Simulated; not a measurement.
# AlGaH (quartet): r2SCAN0, wB97M-V, B2PLYP, RPA-PBE over vertical spin and charge gaps and displaced geometries, cc-pVTZ

Aim: run AlGaH (quartet) with these functionals over vertical spin and charge gaps and displaced geometries, and hold them against the top wave-function level at the same points.

Program: an electronic-structure code, Gaussian basis. Level of theory: cc-pVTZ, all electrons in the functionals, frozen cores in the correlation of double hybrids and RPA. These are calculated values, not measurements.

Plan: r2SCAN0, wB97M-V, B2PLYP, RPA-PBE, at charge 0, quartet; charge 0, doublet; charge 0, sextet; charge 1, triplet; charge 1, quintet; displaced geometry v1; displaced geometry v2 (not every functional at every point).

22 further runs of the same task are left out: 4 for a known fault of the program, 10 that didn't finish, 8 set aside as unsound or not needed. Runs told in other sessions of the task aren't counted.

### 1 The geometry

The geometry is a PBE0/def2-TZVP stationary point (not a proven minimum). No spin-orbit coupling is included. The filled d shell of Ga may be among the frozen orbitals whatever the setting's name suggests.

3 atoms, charge 0, spin multiplicity 4.

Atoms are counted from 1 here; the program's logs count them from 0.

Bond lengths: Al1–Ga2 2.344 Å, Al1–H3 1.582 Å. Angles: Ga2–Al1–H3 180.0°.

No dispersion term is added; wB97M-V holds VV10 nonlocal correlation.

The geometry shown and the zero of energy belong to the point charge 0, quartet. The yardstick, UCCSDT(Q), and other wave-function levels (R restricted, U unrestricted, valence and pair active spaces) come from earlier runs.

### 2 r2SCAN0, charge 0, quartet

Input file in.yaml:

```yaml
crystal:
  periodic: [false, false, false]
  atoms:
    - {symbol: Al, position_ang: [0.000000, 0.000000, 0.253900]}
    - {symbol: Ga, position_ang: [0.000000, 0.000000, -2.089700]}
    - {symbol: H, position_ang: [0.000000, 0.000000, 1.835800]}
basis:
  gaussian: {orbitals: cc-pVTZ}
magnetization: {spin_polarized: true, initial_magnetization: 3}
hamiltonian: {xc: {name: r2SCAN0}}
```

The run is started by

```sh
$ dft run in.yaml --threads 1 --pin off --events-out ev --progress --plain --max-ram 2393MiB
```

Log:

```text
Functional definition: r2SCAN0
  name "r2SCAN0"
  cite "Bursch, Neugebauer, Ehlert & Grimme, J. Chem. Phys. 156, 134105 (2022) doi:10.1063/5.0086040"
  cite "Furness, Kaplan, Ning, Perdew & Sun, J. Phys. Chem. Lett. 11, 8208 (2020) doi:10.1021/acs.jpclett.0c02405"
  cite "Furness, Kaplan, Ning, Perdew & Sun, J. Phys. Chem. Lett. 11, 9248 (2020) doi:10.1021/acs.jpclett.0c03077"
  parent r2scan
  parameter a = 0.25
  parameter k0 = 0.174
  parameter k1 = 0.065
  parameter a1 = 4.9479
  exchange = (1 - a)*r2scan_x(k0 = k0, k1 = k1, a1 = a1) + a*exact_x
  correlation = r2scan_c
745 factors; their error is unknown
mean field evaluation 1: about -58987.2847 eV, gradient 8.9e0 eV
mean field evaluation 2: about -58987.2348 eV, gradient 9.1e0 eV
mean field evaluation 4: about -58987.8356 eV, gradient 3.8e-1 eV
mean field evaluation 8: about -58988.0537 eV, gradient 1.2e-1 eV
mean field evaluation 16: about -58988.0537 eV, gradient 3.9e-5 eV
mean field -58988.05372363 eV, -2167.7709908044 hartree, gradient 3.9e-5 eV, S^2 3.761838; 0 other end points of the search recorded, 0 dependent functions left out
reference -58988.05373594 eV, -2167.7709912568 hartree; 24, 21 occupied and 67, 70 virtual orbitals, 745 factors
Total energy: -58988.05373594 eV, -2167.7709912568 hartree
```

Wall time 7.5 s (1 thread of Arm Neoverse V1, shared host).

From the report: ⟨S²⟩ of the determinant 3.762 (pure quartet: 3.75).

### 3 r2SCAN0, charge 0, sextet

Changes to in.yaml since step 2:

```diff
@@ -8,3 +8,3 @@
   gaussian: {orbitals: cc-pVTZ}
-magnetization: {spin_polarized: true, initial_magnetization: 3}
+magnetization: {spin_polarized: true, initial_magnetization: 5}
 hamiltonian: {xc: {name: r2SCAN0}}
```

Launched as before.

Log, shortened:

```text
Functional definition: r2SCAN0
  name "r2SCAN0"
  cite "Bursch, Neugebauer, Ehlert & Grimme, J. Chem. Phys. 156, 134105 (2022) doi:10.1063/5.0086040"
  cite "Furness, Kaplan, Ning, Perdew & Sun, J. Phys. Chem. Lett. 11, 8208 (2020) doi:10.1021/acs.jpclett.0c02405"
  cite "Furness, Kaplan, Ning, Perdew & Sun, J. Phys. Chem. Lett. 11, 9248 (2020) doi:10.1021/acs.jpclett.0c03077"
  parent r2scan
[...]
745 factors; their error is unknown
[...]
mean field -58981.75271616 eV, -2167.5394330508 hartree, gradient 5.0e-6 eV, S^2 8.756579; 8 other end points of the search recorded, 0 dependent functions left out
reference -58981.75272793 eV, -2167.5394334836 hartree; 25, 20 occupied and 66, 71 virtual orbitals, 745 factors
Total energy: -58981.75272793 eV, -2167.5394334836 hartree
```

It took 38 s on 1 thread of Arm Neoverse V1, shared host.

From the report: ⟨S²⟩ of the determinant 8.757 (pure sextet: 8.75).

From charge 0, quartet: +145.3 kcal/mol.

### 4 r2SCAN0, charge 1, triplet

Changes to in.yaml since step 3:

```diff
@@ -8,3 +8,4 @@
   gaussian: {orbitals: cc-pVTZ}
-magnetization: {spin_polarized: true, initial_magnetization: 5}
+total_charge: 1
+magnetization: {spin_polarized: true, initial_magnetization: 2}
 hamiltonian: {xc: {name: r2SCAN0}}
```

Launched as before.

Log, shortened:

```text
Functional definition: r2SCAN0
  name "r2SCAN0"
  cite "Bursch, Neugebauer, Ehlert & Grimme, J. Chem. Phys. 156, 134105 (2022) doi:10.1063/5.0086040"
  cite "Furness, Kaplan, Ning, Perdew & Sun, J. Phys. Chem. Lett. 11, 8208 (2020) doi:10.1021/acs.jpclett.0c02405"
  cite "Furness, Kaplan, Ning, Perdew & Sun, J. Phys. Chem. Lett. 11, 9248 (2020) doi:10.1021/acs.jpclett.0c03077"
  parent r2scan
[...]
745 factors; their error is unknown
[...]
mean field -58980.93155428 eV, -2167.5092559087 hartree, gradient 2.8e-5 eV, S^2 2.014804; 0 other end points of the search recorded, 0 dependent functions left out
reference -58980.93156795 eV, -2167.5092564109 hartree; 23, 21 occupied and 68, 70 virtual orbitals, 745 factors
Total energy: -58980.93156795 eV, -2167.5092564109 hartree
```

Run time: 7.5 s. Hardware: 1 thread of Arm Neoverse V1, shared host.

From the report: ⟨S²⟩ of the determinant 2.015 (pure triplet: 2.00).

From charge 0, quartet: +164.2 kcal/mol.

### 5 r2SCAN0, displaced geometry v1

Input file in.yaml:

```yaml
crystal:
  periodic: [false, false, false]
  atoms:
    - {symbol: Al, position_ang: [-0.015433, -0.009008, 0.275540]}
    - {symbol: Ga, position_ang: [-0.016266, -0.025151, -2.079213]}
    - {symbol: H, position_ang: [0.031698, 0.034159, 1.803673]}
basis:
  gaussian: {orbitals: cc-pVTZ}
magnetization: {spin_polarized: true, initial_magnetization: 3}
hamiltonian: {xc: {name: r2SCAN0}}
```

Same command.

Log, shortened:

```text
Functional definition: r2SCAN0
  name "r2SCAN0"
  cite "Bursch, Neugebauer, Ehlert & Grimme, J. Chem. Phys. 156, 134105 (2022) doi:10.1063/5.0086040"
  cite "Furness, Kaplan, Ning, Perdew & Sun, J. Phys. Chem. Lett. 11, 8208 (2020) doi:10.1021/acs.jpclett.0c02405"
  cite "Furness, Kaplan, Ning, Perdew & Sun, J. Phys. Chem. Lett. 11, 9248 (2020) doi:10.1021/acs.jpclett.0c03077"
  parent r2scan
[...]
745 factors; their error is unknown
[...]
mean field -58988.03561170 eV, -2167.7703252033 hartree, gradient 6.8e-5 eV, S^2 3.761707; 0 other end points of the search recorded, 0 dependent functions left out
reference -58988.03562399 eV, -2167.7703256552 hartree; 24, 21 occupied and 67, 70 virtual orbitals, 745 factors
Total energy: -58988.03562399 eV, -2167.7703256552 hartree
```

Run time: 7.5 s. Hardware: 1 thread of Arm Neoverse V1, shared host.

From the report: ⟨S²⟩ of the determinant 3.762 (pure quartet: 3.75).

From charge 0, quartet: +0.4 kcal/mol.

### 6 wB97M-V, charge 0, quartet

Input file in.yaml:

```yaml
crystal:
  periodic: [false, false, false]
  atoms:
    - {symbol: Al, position_ang: [0.000000, 0.000000, 0.253900]}
    - {symbol: Ga, position_ang: [0.000000, 0.000000, -2.089700]}
    - {symbol: H, position_ang: [0.000000, 0.000000, 1.835800]}
basis:
  gaussian: {orbitals: cc-pVTZ}
magnetization: {spin_polarized: true, initial_magnetization: 3}
hamiltonian: {xc: {name: wB97M-V}}
output: {forces: true, orbitals: {seedname: orbitals}}
```

The command is unchanged.

Log, shortened:

```text
Functional definition: wB97M-V
  name "wB97M-V"
  cite "Mardirossian & Head-Gordon, J. Chem. Phys. 144, 214110 (2016) doi:10.1063/1.4952647"
  cite "Becke, J. Chem. Phys. 107, 8554 (1997) doi:10.1063/1.475007"
  cite "Vydrov & Van Voorhis, J. Chem. Phys. 133, 244103 (2010) doi:10.1063/1.3521275"
  # Of w^i u^j: cxij and so on, Table III.
[...]
  gx(w, u) = 1 - cx + cx01*u + cx10*w
  gss(w, u) = css00 + css04*u^4 + css10*w + css20*w^2 + css43*w^4*u^3
  gos(w, u) = cos00 + cos10*w + (cos20 + cos21*u)*w^2 + (cos60 + cos61*u)*w^6
[...]
      + integral(e_c_pw_mod_opposite_spin*gos(b97_w_opposite, b97_u_opposite)) + vv10(b, c)
713 factors; their error is unknown
166 factors; integrals over basis functions are off by at most 6.4e-5 eV
[...]
mean field -58986.15788463 eV, -2167.7013200064 hartree, gradient 7.8e-5 eV, S^2 3.756046; 0 other end points of the search recorded, 0 dependent functions left out
[...]
reference -58986.15792068 eV, -2167.7013213311 hartree; 24, 21 occupied and 67, 70 virtual orbitals, 713 factors
Total energy: -58986.15792068 eV, -2167.7013213311 hartree
Atom 0 at     0.000000     0.000000     0.253900 Å, force     0.000000     0.000000    -0.101541 eV/Å
Atom 1 at     0.000000     0.000000    -2.089700 Å, force    -0.000000    -0.000000     0.213464 eV/Å
Atom 2 at     0.000000     0.000000     1.835800 Å, force     0.000000     0.000000    -0.111923 eV/Å
Dipole moment:     0.000000    -0.000000     0.007328 e Å
```

Run time: 16 s. Hardware: 1 thread of Arm Neoverse V1, shared host; peak memory 0.3 GiB.

From the report: ⟨S²⟩ of the determinant 3.756 (pure quartet: 3.75).

### 7 wB97M-V, charge 0, doublet

Changes to in.yaml since step 6:

```diff
@@ -8,3 +8,3 @@
   gaussian: {orbitals: cc-pVTZ}
-magnetization: {spin_polarized: true, initial_magnetization: 3}
+magnetization: {spin_polarized: true, initial_magnetization: 1}
 hamiltonian: {xc: {name: wB97M-V}}
```

Launched as before.

Log, shortened:

```text
Functional definition: wB97M-V
  name "wB97M-V"
  cite "Mardirossian & Head-Gordon, J. Chem. Phys. 144, 214110 (2016) doi:10.1063/1.4952647"
  cite "Becke, J. Chem. Phys. 107, 8554 (1997) doi:10.1063/1.475007"
  cite "Vydrov & Van Voorhis, J. Chem. Phys. 133, 244103 (2010) doi:10.1063/1.3521275"
  # Of w^i u^j: cxij and so on, Table III.
[...]
  gx(w, u) = 1 - cx + cx01*u + cx10*w
  gss(w, u) = css00 + css04*u^4 + css10*w + css20*w^2 + css43*w^4*u^3
  gos(w, u) = cos00 + cos10*w + (cos20 + cos21*u)*w^2 + (cos60 + cos61*u)*w^6
[...]
      + integral(e_c_pw_mod_opposite_spin*gos(b97_w_opposite, b97_u_opposite)) + vv10(b, c)
713 factors; their error is unknown
166 factors; integrals over basis functions are off by at most 6.4e-5 eV
[...]
mean field -58986.79120905 eV, -2167.7245942495 hartree, gradient 2.3e-5 eV, S^2 0.751654; 2 other end points of the search recorded, 0 dependent functions left out
[...]
reference -58986.79124735 eV, -2167.7245956571 hartree; 23, 22 occupied and 68, 69 virtual orbitals, 713 factors
Total energy: -58986.79124735 eV, -2167.7245956571 hartree
Atom 0 at     0.000000     0.000000     0.253900 Å, force     0.000000     0.000000     2.010292 eV/Å
Atom 1 at     0.000000     0.000000    -2.089700 Å, force    -0.000000    -0.000000    -2.366726 eV/Å
Atom 2 at     0.000000     0.000000     1.835800 Å, force     0.000000     0.000000     0.356434 eV/Å
Dipole moment:     0.000000    -0.000000     0.203362 e Å
```

Run time: 34 s. Hardware: 1 thread of Arm Neoverse V1, shared host; peak memory 0.4 GiB.

From the report: ⟨S²⟩ of the determinant 0.752 (pure doublet: 0.75).

From charge 0, quartet: -14.6 kcal/mol.

### 8 wB97M-V, charge 0, sextet

Changes to in.yaml since step 7:

```diff
@@ -8,4 +8,4 @@
   gaussian: {orbitals: cc-pVTZ}
-magnetization: {spin_polarized: true, initial_magnetization: 1}
+magnetization: {spin_polarized: true, initial_magnetization: 5}
 hamiltonian: {xc: {name: wB97M-V}}
-output: {forces: true, orbitals: {seedname: orbitals}}
+output: {orbitals: {seedname: orbitals}}
```

Same command.

Log, shortened:

```text
Functional definition: wB97M-V
  name "wB97M-V"
  cite "Mardirossian & Head-Gordon, J. Chem. Phys. 144, 214110 (2016) doi:10.1063/1.4952647"
  cite "Becke, J. Chem. Phys. 107, 8554 (1997) doi:10.1063/1.475007"
  cite "Vydrov & Van Voorhis, J. Chem. Phys. 133, 244103 (2010) doi:10.1063/1.3521275"
  # Of w^i u^j: cxij and so on, Table III.
[...]
  gx(w, u) = 1 - cx + cx01*u + cx10*w
  gss(w, u) = css00 + css04*u^4 + css10*w + css20*w^2 + css43*w^4*u^3
  gos(w, u) = cos00 + cos10*w + (cos20 + cos21*u)*w^2 + (cos60 + cos61*u)*w^6
[...]
      + integral(e_c_pw_mod_opposite_spin*gos(b97_w_opposite, b97_u_opposite)) + vv10(b, c)
713 factors; their error is unknown
166 factors; integrals over basis functions are off by at most 6.4e-5 eV
[...]
mean field -58979.40861694 eV, -2167.4532889936 hartree, gradient 1.2e-5 eV, S^2 8.755040; 5 other end points of the search recorded, 0 dependent functions left out
reference -58979.40865158 eV, -2167.4532902665 hartree; 25, 20 occupied and 66, 71 virtual orbitals, 713 factors
Total energy: -58979.40865158 eV, -2167.4532902665 hartree
```

Wall time 55 s (1 thread of Arm Neoverse V1, shared host); peak memory 0.37 GiB.

From the report: ⟨S²⟩ of the determinant 8.755 (pure sextet: 8.75).

From charge 0, quartet: +155.6 kcal/mol.

### 9 wB97M-V, charge 1, triplet

Changes to in.yaml since step 8:

```diff
@@ -8,4 +8,5 @@
   gaussian: {orbitals: cc-pVTZ}
-magnetization: {spin_polarized: true, initial_magnetization: 5}
+total_charge: 1
+magnetization: {spin_polarized: true, initial_magnetization: 2}
 hamiltonian: {xc: {name: wB97M-V}}
-output: {orbitals: {seedname: orbitals}}
+output: {forces: true, orbitals: {seedname: orbitals}}
```

Launched as before.

Log, shortened:

```text
Functional definition: wB97M-V
  name "wB97M-V"
  cite "Mardirossian & Head-Gordon, J. Chem. Phys. 144, 214110 (2016) doi:10.1063/1.4952647"
  cite "Becke, J. Chem. Phys. 107, 8554 (1997) doi:10.1063/1.475007"
  cite "Vydrov & Van Voorhis, J. Chem. Phys. 133, 244103 (2010) doi:10.1063/1.3521275"
  # Of w^i u^j: cxij and so on, Table III.
[...]
  gx(w, u) = 1 - cx + cx01*u + cx10*w
  gss(w, u) = css00 + css04*u^4 + css10*w + css20*w^2 + css43*w^4*u^3
  gos(w, u) = cos00 + cos10*w + (cos20 + cos21*u)*w^2 + (cos60 + cos61*u)*w^6
[...]
      + integral(e_c_pw_mod_opposite_spin*gos(b97_w_opposite, b97_u_opposite)) + vv10(b, c)
713 factors; their error is unknown
166 factors; integrals over basis functions are off by at most 6.4e-5 eV
[...]
mean field -58979.39154149 eV, -2167.4526614824 hartree, gradient 8.0e-5 eV, S^2 2.007622; 0 other end points of the search recorded, 0 dependent functions left out
[...]
reference -58979.39158321 eV, -2167.4526630153 hartree; 23, 21 occupied and 68, 70 virtual orbitals, 713 factors
Total energy: -58979.39158321 eV, -2167.4526630153 hartree
Atom 0 at     0.000000     0.000000     0.253900 Å, force     0.000000     0.000000     1.598751 eV/Å
Atom 1 at     0.000000     0.000000    -2.089700 Å, force    -0.000000    -0.000000    -1.309777 eV/Å
Atom 2 at     0.000000     0.000000     1.835800 Å, force     0.000000     0.000000    -0.288974 eV/Å
Dipole moment:     0.000000    -0.000000     0.488632 e Å
```

Run time: 16 s. Hardware: 1 thread of Arm Neoverse V1, shared host; peak memory 0.3 GiB.

From the report: ⟨S²⟩ of the determinant 2.008 (pure triplet: 2.00).

From charge 0, quartet: +156.0 kcal/mol.

### 10 wB97M-V, charge 1, quintet

Changes to in.yaml since step 9:

```diff
@@ -9,4 +9,4 @@
 total_charge: 1
-magnetization: {spin_polarized: true, initial_magnetization: 2}
+magnetization: {spin_polarized: true, initial_magnetization: 4}
 hamiltonian: {xc: {name: wB97M-V}}
-output: {forces: true, orbitals: {seedname: orbitals}}
+output: {orbitals: {seedname: orbitals}}
```

Same command.

Log, shortened:

```text
Functional definition: wB97M-V
  name "wB97M-V"
  cite "Mardirossian & Head-Gordon, J. Chem. Phys. 144, 214110 (2016) doi:10.1063/1.4952647"
  cite "Becke, J. Chem. Phys. 107, 8554 (1997) doi:10.1063/1.475007"
  cite "Vydrov & Van Voorhis, J. Chem. Phys. 133, 244103 (2010) doi:10.1063/1.3521275"
  # Of w^i u^j: cxij and so on, Table III.
[...]
  gx(w, u) = 1 - cx + cx01*u + cx10*w
  gss(w, u) = css00 + css04*u^4 + css10*w + css20*w^2 + css43*w^4*u^3
  gos(w, u) = cos00 + cos10*w + (cos20 + cos21*u)*w^2 + (cos60 + cos61*u)*w^6
[...]
      + integral(e_c_pw_mod_opposite_spin*gos(b97_w_opposite, b97_u_opposite)) + vv10(b, c)
713 factors; their error is unknown
166 factors; integrals over basis functions are off by at most 6.4e-5 eV
[...]
mean field -58974.51076801 eV, -2167.2732963653 hartree, gradient 4.4e-5 eV, S^2 6.007418; 0 other end points of the search recorded, 0 dependent functions left out
reference -58974.51080683 eV, -2167.2732977920 hartree; 24, 20 occupied and 67, 71 virtual orbitals, 713 factors
Total energy: -58974.51080683 eV, -2167.2732977920 hartree
```

Run time: 13 s. Hardware: 1 thread of Arm Neoverse V1, shared host; peak memory 0.3 GiB.

From the report: ⟨S²⟩ of the determinant 6.007 (pure quintet: 6.00).

From charge 0, quartet: +268.6 kcal/mol.

### 11 wB97M-V, displaced geometry v1

Input file in.yaml:

```yaml
crystal:
  periodic: [false, false, false]
  atoms:
    - {symbol: Al, position_ang: [-0.015433, -0.009008, 0.275540]}
    - {symbol: Ga, position_ang: [-0.016266, -0.025151, -2.079213]}
    - {symbol: H, position_ang: [0.031698, 0.034159, 1.803673]}
basis:
  gaussian: {orbitals: cc-pVTZ}
magnetization: {spin_polarized: true, initial_magnetization: 3}
hamiltonian: {xc: {name: wB97M-V}}
output: {orbitals: {seedname: orbitals}}
```

Launched as before.

Log, shortened:

```text
Functional definition: wB97M-V
  name "wB97M-V"
  cite "Mardirossian & Head-Gordon, J. Chem. Phys. 144, 214110 (2016) doi:10.1063/1.4952647"
  cite "Becke, J. Chem. Phys. 107, 8554 (1997) doi:10.1063/1.475007"
  cite "Vydrov & Van Voorhis, J. Chem. Phys. 133, 244103 (2010) doi:10.1063/1.3521275"
  # Of w^i u^j: cxij and so on, Table III.
[...]
  gx(w, u) = 1 - cx + cx01*u + cx10*w
  gss(w, u) = css00 + css04*u^4 + css10*w + css20*w^2 + css43*w^4*u^3
  gos(w, u) = cos00 + cos10*w + (cos20 + cos21*u)*w^2 + (cos60 + cos61*u)*w^6
[...]
      + integral(e_c_pw_mod_opposite_spin*gos(b97_w_opposite, b97_u_opposite)) + vv10(b, c)
713 factors; their error is unknown
166 factors; integrals over basis functions are off by at most 6.1e-5 eV
[...]
mean field -58986.14104616 eV, -2167.7007012041 hartree, gradient 4.2e-5 eV, S^2 3.755818; 0 other end points of the search recorded, 0 dependent functions left out
reference -58986.14108211 eV, -2167.7007025251 hartree; 24, 21 occupied and 67, 70 virtual orbitals, 713 factors
Total energy: -58986.14108211 eV, -2167.7007025251 hartree
```

Wall time 13 s (1 thread of Arm Neoverse V1, shared host); peak memory 0.3 GiB.

From the report: ⟨S²⟩ of the determinant 3.756 (pure quartet: 3.75).

From charge 0, quartet: +0.4 kcal/mol.

### 12 wB97M-V, displaced geometry v2

Input file in.yaml:

```yaml
crystal:
  periodic: [false, false, false]
  atoms:
    - {symbol: Al, position_ang: [0.084376, 0.005225, 0.248898]}
    - {symbol: Ga, position_ang: [-0.080498, 0.013599, -2.083109]}
    - {symbol: H, position_ang: [-0.003878, -0.018825, 1.834211]}
basis:
  gaussian: {orbitals: cc-pVTZ}
magnetization: {spin_polarized: true, initial_magnetization: 3}
hamiltonian: {xc: {name: wB97M-V}}
output: {forces: true, orbitals: {seedname: orbitals}}
```

Same command.

Log, shortened:

```text
Functional definition: wB97M-V
  name "wB97M-V"
  cite "Mardirossian & Head-Gordon, J. Chem. Phys. 144, 214110 (2016) doi:10.1063/1.4952647"
  cite "Becke, J. Chem. Phys. 107, 8554 (1997) doi:10.1063/1.475007"
  cite "Vydrov & Van Voorhis, J. Chem. Phys. 133, 244103 (2010) doi:10.1063/1.3521275"
  # Of w^i u^j: cxij and so on, Table III.
[...]
  gx(w, u) = 1 - cx + cx01*u + cx10*w
  gss(w, u) = css00 + css04*u^4 + css10*w + css20*w^2 + css43*w^4*u^3
  gos(w, u) = cos00 + cos10*w + (cos20 + cos21*u)*w^2 + (cos60 + cos61*u)*w^6
[...]
      + integral(e_c_pw_mod_opposite_spin*gos(b97_w_opposite, b97_u_opposite)) + vv10(b, c)
713 factors; their error is unknown
166 factors; integrals over basis functions are off by at most 5.9e-5 eV
[...]
mean field -58986.15373128 eV, -2167.7011673735 hartree, gradient 4.8e-5 eV, S^2 3.756043; 0 other end points of the search recorded, 0 dependent functions left out
[...]
reference -58986.15376720 eV, -2167.7011686935 hartree; 24, 21 occupied and 67, 70 virtual orbitals, 713 factors
Total energy: -58986.15376720 eV, -2167.7011686935 hartree
Atom 0 at     0.084376     0.005225     0.248898 Å, force    -0.092192    -0.008859     0.040818 eV/Å
Atom 1 at    -0.080498     0.013599    -2.083109 Å, force     0.039223     0.002135     0.144873 eV/Å
Atom 2 at    -0.003878    -0.018825     1.834211 Å, force     0.052969     0.006723    -0.185691 eV/Å
Dipole moment:     0.003050     0.000232     0.004762 e Å
```

Run time: 16 s. Hardware: 1 thread of Arm Neoverse V1, shared host; peak memory 0.3 GiB.

From the report: ⟨S²⟩ of the determinant 3.756 (pure quartet: 3.75).

From charge 0, quartet: +0.1 kcal/mol.

### 13 B2PLYP, charge 0, quartet

Input file in.yaml:

```yaml
crystal:
  periodic: [false, false, false]
  atoms:
    - {symbol: Al, position_ang: [0.000000, 0.000000, 0.253900]}
    - {symbol: Ga, position_ang: [0.000000, 0.000000, -2.089700]}
    - {symbol: H, position_ang: [0.000000, 0.000000, 1.835800]}
basis:
  gaussian: {orbitals: cc-pVTZ}
magnetization: {spin_polarized: true, initial_magnetization: 3}
hamiltonian: {xc: {name: B2PLYP}}
correlation: {electrons: outside_noble_gas}
```

The command is unchanged.

Log, shortened:

```text
Functional definition: B2PLYP
  name "B2PLYP"
  cite "Grimme, J. Chem. Phys. 124, 034108 (2006) doi:10.1063/1.2148954"
  cite "Becke, Phys. Rev. A 38, 3098 (1988) doi:10.1103/PhysRevA.38.3098"
  cite "Lee, Yang & Parr, Phys. Rev. B 37, 785 (1988) doi:10.1103/PhysRevB.37.785"
[...]
584 factors; integrals over basis functions are off by at most 1.5e-3 eV
[...]
mean field -58974.22364852 eV, -2167.2627449184 hartree, gradient 6.5e-6 eV, S^2 3.759310; 0 other end points of the search recorded, 0 dependent functions left out
19 core orbitals not correlated: weight in the atoms' cores, before any rotation towards them, 0.999 or more for the frozen orbitals, at most 0.001 for the correlated occupied ones
reference -58974.22377392 eV, -2167.2627495269 hartree; 5, 2 occupied and 67, 70 virtual orbitals, 584 factors
second order -3.61850808 eV of doubles, -0.00000000 eV of singles
Total energy: -58975.20077110 eV, -2167.2986535111 hartree
```

Run time: 4.5 s. Hardware: 1 thread of Arm Neoverse V1, shared host.

From the report: ⟨S²⟩ of the determinant 3.759 (pure quartet: 3.75).

(Part 1 of 2 ends here.)
